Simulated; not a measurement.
# C₂H₈OSi₂: one molecule under many settings, part 2 of 2

Gaussian basis; the settings change from run to run.

## (8) PBE0-DH/aug-pcseg-2

Set apart from the defaults: charge -1, multiplicity 2, density fitting with def2-universal-jkfit.

Contents of in.yaml:

```yaml
crystal:
  periodic: [false, false, false]
  atoms:
    - {symbol: C, position_ang: [-2.302369, -0.579921, 0.284488]}
    - {symbol: C, position_ang: [-1.228246, -0.571099, -0.501157]}
    - {symbol: Si, position_ang: [0.484364, -1.050807, 0.062912]}
    - {symbol: Si, position_ang: [1.765561, 0.910911, 0.271748]}
    - {symbol: O, position_ang: [1.471174, 1.946320, -0.987930]}
    - {symbol: H, position_ang: [-2.251850, -0.907503, 1.319147]}
    - {symbol: H, position_ang: [-3.280809, -0.268118, -0.070690]}
    - {symbol: H, position_ang: [-1.352683, -0.237510, -1.531242]}
    - {symbol: H, position_ang: [1.101318, -1.977082, -0.927905]}
    - {symbol: H, position_ang: [0.386152, -1.744979, 1.378203]}
    - {symbol: H, position_ang: [1.434784, 1.553746, 1.578863]}
    - {symbol: H, position_ang: [3.226061, 0.646094, 0.233660]}
    - {symbol: H, position_ang: [0.567047, 2.245248, -1.095498]}
basis:
  gaussian: {orbitals: aug-pcseg-2, fitting: {mean_field: def2-universal-jkfit}}
total_charge: -1
magnetization: {spin_polarized: true, initial_magnetization: 1}
hamiltonian: {xc: {name: PBE0-DH}}
```

On the command line:

```sh
> dft run in.yaml --threads 4 --pin off --events-out ev --progress --plain --max-ram 10444MiB
```

The log of the run:

```text
Functional definition: PBE0-DH
  name "PBE0-DH"
  cite "Brémond & Adamo, J. Chem. Phys. 135, 024106 (2011) doi:10.1063/1.3604569"
  cite "Perdew, Burke & Ernzerhof, Phys. Rev. Lett. 77, 3865 (1996) doi:10.1103/PhysRevLett.77.3865"
  parameter a = 1/2
  parameter c = 1/8
  exchange = (1 - a)*pbe_x + a*exact_x
  correlation = (1 - c)*pbe_c + c*(mp2_os + mp2_ss)
627 factors; integrals over basis functions are off by at most 1.2e0 eV
mean field evaluation 1: about -19985.5813 eV, gradient 3.7e1 eV
mean field evaluation 2: about -19985.5797 eV, gradient 3.7e1 eV
mean field evaluation 4: about -19991.6090 eV, gradient 1.1e1 eV
mean field evaluation 8: about -19992.8732 eV, gradient 2.6e0 eV
mean field evaluation 16: about -19993.1812 eV, gradient 8.4e-2 eV
mean field evaluation 32: about -19993.1851 eV, gradient 9.2e-4 eV
mean field evaluation 64: about -19993.1810 eV, gradient 1.9e-1 eV
mean field evaluation 96: about -19992.8884 eV, gradient 8.9e-1 eV
mean field evaluation 128: about -19993.0529 eV, gradient 5.6e-1 eV
mean field evaluation 160: about -19992.7756 eV, gradient 2.3e0 eV
mean field -19993.18505397 eV, -734.7359988660 hartree, gradient 4.1e-6 eV, S^2 0.750119; 12 other end points of the search recorded, 0 dependent functions left out
13 core orbitals not correlated: weight in the atoms' cores, before any rotation towards them, 1.000 or more for the frozen orbitals, at most 0.000 for the correlated occupied ones
reference -19993.18508561 eV, -734.7360000287 hartree; 16, 15 occupied and 393, 394 virtual orbitals, 627 factors
second order -27.49613904 eV of doubles, -0.00000000 eV of singles
Total energy: -19996.62210299 eV, -734.8623080877 hartree
```

Wall time 3.1 min (4 threads of Intel Xeon at 2.60GHz, shared host); peak memory 1.9 GiB.

⟨S²⟩ 0.750.

## (9) PBE0/def2-SVPD

This run has D4 dispersion, the search for lower states set to off.

Changes to in.yaml since step 8:

```diff
@@ -17,5 +17,5 @@
 basis:
-  gaussian: {orbitals: aug-pcseg-2, fitting: {mean_field: def2-universal-jkfit}}
-total_charge: -1
-magnetization: {spin_polarized: true, initial_magnetization: 1}
-hamiltonian: {xc: {name: PBE0-DH}}
+  gaussian: {orbitals: def2-SVPD}
+hamiltonian: {xc: {name: PBE0}, dispersion: d4}
+scf: {lower_state_search: off}
+output: {forces: true}
```

Launched as before.

The log of the run:

```text
Functional definition: PBE0
  name "PBE0"
  cite "Adamo & Barone, J. Chem. Phys. 110, 6158 (1999) doi:10.1063/1.478522"
  cite "Perdew, Burke & Ernzerhof, Phys. Rev. Lett. 77, 3865 (1996) doi:10.1103/PhysRevLett.77.3865"
  parent pbe
  parameter a = 0.25
  parameter kappa = 0.804
  parameter beta = 0.06672455060314922
  exchange = (1 - a)*pbe_x(kappa = kappa, mu = beta*pi^2/3) + a*exact_x
  correlation = pbe_c(beta = beta)
these checks for a lower state are left out or cut short: stability, starts, cluster_reference, orbital_swaps, neighbouring_geometries, increment
1525 factors; their error is unknown
mean field evaluation 1: about -19979.6157 eV, gradient 6.2e1 eV
mean field evaluation 2: about -19967.8157 eV, gradient 9.7e1 eV
mean field evaluation 4: about -19987.4295 eV, gradient 4.6e0 eV
mean field evaluation 8: about -19987.4807 eV, gradient 8.3e-2 eV
mean field evaluation 16: about -19987.6010 eV, gradient 1.1e-3 eV
mean field -19987.60096704 eV, -734.5307874562 hartree, gradient 5.8e-6 eV, S^2 0.000000; 0 other end points of the search recorded, 0 dependent functions left out
the calculation of the forces begins
reference -19987.60100939 eV, -734.5307890126 hartree; 28, 28 occupied and 147, 147 virtual orbitals, 1525 factors
Total energy: -19987.84957817 eV, -734.5399237468 hartree
Atom 0 at    -2.302369    -0.579921     0.284488 Å, force    -0.206482     0.003864     0.135702 eV/Å
Atom 1 at    -1.228246    -0.571099    -0.501157 Å, force     0.274472    -0.017008    -0.102191 eV/Å
Atom 2 at     0.484364    -1.050807     0.062912 Å, force     0.103255     0.007937     0.013928 eV/Å
Atom 3 at     1.765561     0.910911     0.271748 Å, force     0.153766    -0.569442     0.608819 eV/Å
Atom 4 at     1.471174     1.946320    -0.987930 Å, force    -0.141814     0.508810    -0.615290 eV/Å
Atom 5 at    -2.251850    -0.907503     1.319147 Å, force     0.009252    -0.080085     0.262666 eV/Å
Atom 6 at    -3.280809    -0.268118    -0.070690 Å, force    -0.237908     0.077039    -0.092270 eV/Å
Atom 7 at    -1.352683    -0.237510    -1.531242 Å, force    -0.037001     0.082876    -0.257320 eV/Å
Atom 8 at     1.101318    -1.977082    -0.927905 Å, force     0.062558    -0.069620    -0.082586 eV/Å
Atom 9 at     0.386152    -1.744979     1.378203 Å, force     0.000500    -0.051467     0.109434 eV/Å
Atom 10 at     1.434784     1.553746     1.578863 Å, force    -0.033407     0.064544     0.099442 eV/Å
Atom 11 at     3.226061     0.646094     0.233660 Å, force     0.122509    -0.024730    -0.009260 eV/Å
Atom 12 at     0.567047     2.245248    -1.095498 Å, force    -0.069701     0.067281    -0.071073 eV/Å
Dipole moment:    -0.380698     0.005937     0.052448 e Å
Checks for a lower state left out: stability, starts, cluster_reference, orbital_swaps, neighbouring_geometries, increment
```

Wall time 2.3 s (4 threads of Intel Xeon at 2.60GHz, shared host); peak memory 0.47 GiB.

Largest force 0.848 eV/Å, dipole 1.85 D.

## (10) rPW86-PBE/def2-TZVPP

This run has finite nuclei.

Changes to in.yaml since step 9:

```diff
@@ -17,5 +17,4 @@
 basis:
-  gaussian: {orbitals: def2-SVPD}
-hamiltonian: {xc: {name: PBE0}, dispersion: d4}
-scf: {lower_state_search: off}
+  gaussian: {orbitals: def2-TZVPP, nuclear_model: gaussian}
+hamiltonian: {xc: {name: rPW86-PBE}}
 output: {forces: true}
```

Same command.

The log of the run:

```text
Functional definition: rPW86-PBE
  name "rPW86-PBE"
  cite "Murray, Lee & Langreth, J. Chem. Theory Comput. 5, 2754 (2009) doi:10.1021/ct900365q"
  cite "Perdew, Burke & Ernzerhof, Phys. Rev. Lett. 77, 3865 (1996) doi:10.1103/PhysRevLett.77.3865"
  parent pbe
  exchange = rpw86_x
  correlation = pbe_c
1559 factors; their error is unknown
mean field evaluation 1: about -20018.5362 eV, gradient 8.9e1 eV
mean field evaluation 2: about -19954.0994 eV, gradient 1.8e2 eV
mean field evaluation 4: about -20033.9696 eV, gradient 1.9e1 eV
mean field evaluation 8: about -20034.6998 eV, gradient 1.6e-1 eV
mean field evaluation 16: about -20034.6561 eV, gradient 8.5e-3 eV
mean field -20034.65612941 eV, -736.2600327780 hartree, gradient 1.2e-5 eV, S^2 0.000000; 0 other end points of the search recorded, 0 dependent functions left out
the calculation of the forces begins
reference -20034.65626680 eV, -736.2600378270 hartree; 28, 28 occupied and 261, 261 virtual orbitals, 1559 factors
Total energy: -20034.65626680 eV, -736.2600378270 hartree
Atom 0 at    -2.302369    -0.579921     0.284488 Å, force    -0.400245     0.004506     0.246353 eV/Å
Atom 1 at    -1.228246    -0.571099    -0.501157 Å, force     0.240243     0.001922    -0.273520 eV/Å
Atom 2 at     0.484364    -1.050807     0.062912 Å, force     0.132953    -0.113657     0.024143 eV/Å
Atom 3 at     1.765561     0.910911     0.271748 Å, force     0.157165    -0.311352     0.463225 eV/Å
Atom 4 at     1.471174     1.946320    -0.987930 Å, force     0.267950     0.298038    -0.448343 eV/Å
Atom 5 at    -2.251850    -0.907503     1.319147 Å, force    -0.025998    -0.027099     0.099030 eV/Å
Atom 6 at    -3.280809    -0.268118    -0.070690 Å, force    -0.105855     0.026607    -0.008537 eV/Å
Atom 7 at    -1.352683    -0.237510    -1.531242 Å, force     0.001205     0.030996    -0.108099 eV/Å
Atom 8 at     1.101318    -1.977082    -0.927905 Å, force     0.034357    -0.051356    -0.044197 eV/Å
Atom 9 at     0.386152    -1.744979     1.378203 Å, force    -0.003326    -0.045980     0.060011 eV/Å
Atom 10 at     1.434784     1.553746     1.578863 Å, force    -0.000022     0.028374     0.079715 eV/Å
Atom 11 at     3.226061     0.646094     0.233660 Å, force     0.072602     0.005243    -0.006598 eV/Å
Atom 12 at     0.567047     2.245248    -1.095498 Å, force    -0.371029     0.153756    -0.083182 eV/Å
Dipole moment:    -0.366553     0.038409     0.018487 e Å
```

Run time: 6 s. Hardware: 4 threads of Intel Xeon at 2.60GHz, shared host; peak memory 0.48 GiB.

Largest force 0.601 eV/Å, dipole 1.77 D.

## (11) The runs in one table

| level | charge | multiplicity | geometry | functions | energy (eV) | time |
| --- | --- | --- | --- | --- | --- | --- |
| RPBE/x2c-TZVPPall | 0 | 1 | relaxed | 289 | -20045.043 | 2.4 s |
| wB97/aug-cc-pVDZ | 0 | 3 | relaxed | 195 | -20001.481 | 40 s |
| r2SCANh/def2-mTZVP | 0 | 1 | shaken | 130 | -20003.961 | 2.7 s |
| BLYP/def2-mTZVPP | 0 | 1 | relaxed | 156 | -20007.572 | 1 s |
| PBE-QIDH/x2c-TZVPPall | 0 | 1 | relaxed | 289 | -20027.617 | 16 s |
| B97/aug-pcseg-2 | 0 | 1 | relaxed | 422 | -20006.140 | 20 s |
| PBE0-DH/aug-pcseg-2 | -1 | 2 | relaxed | 422 | -19996.622 | 3.1 min |
| PBE0/def2-SVPD | 0 | 1 | relaxed | 175 | -19987.850 | 2.3 s |
| rPW86-PBE/def2-TZVPP | 0 | 1 | relaxed | 289 | -20034.656 | 6 s |

## (12) What came out

This closing draws on all 2 parts.

```
                                         quantity                         value
                                             runs                             9
                                         quickest         BLYP/def2-mTZVPP, 1 s
                                          slowest  PBE0-DH/aug-pcseg-2, 3.1 min
spread of total energies, same state and geometry                       57.2 eV
                  dipole, same state and geometry                1.65 to 1.87 D
```

**Reading.** PBE0-DH/aug-pcseg-2 took 187 times as long as BLYP/def2-mTZVPP. The jobs differ in tasks and options as well as level. The totals spread over 57 eV; they can't be compared across methods or bases. Some of these runs are scalar-relativistic and others not, which shifts the totals of all-electron atoms past neon by eV; core potentials, where a basis has them, take the core out of the total altogether. At the PBE0-D4/def2-TZVP geometry and in the same state, runs without warnings or point charges leave forces up to 0.85 eV/Å (PBE0/def2-SVPD), against 4.4 eV/Å where the atoms were moved. At that geometry and state the dipole changes by 13 % between the lowest and highest value.
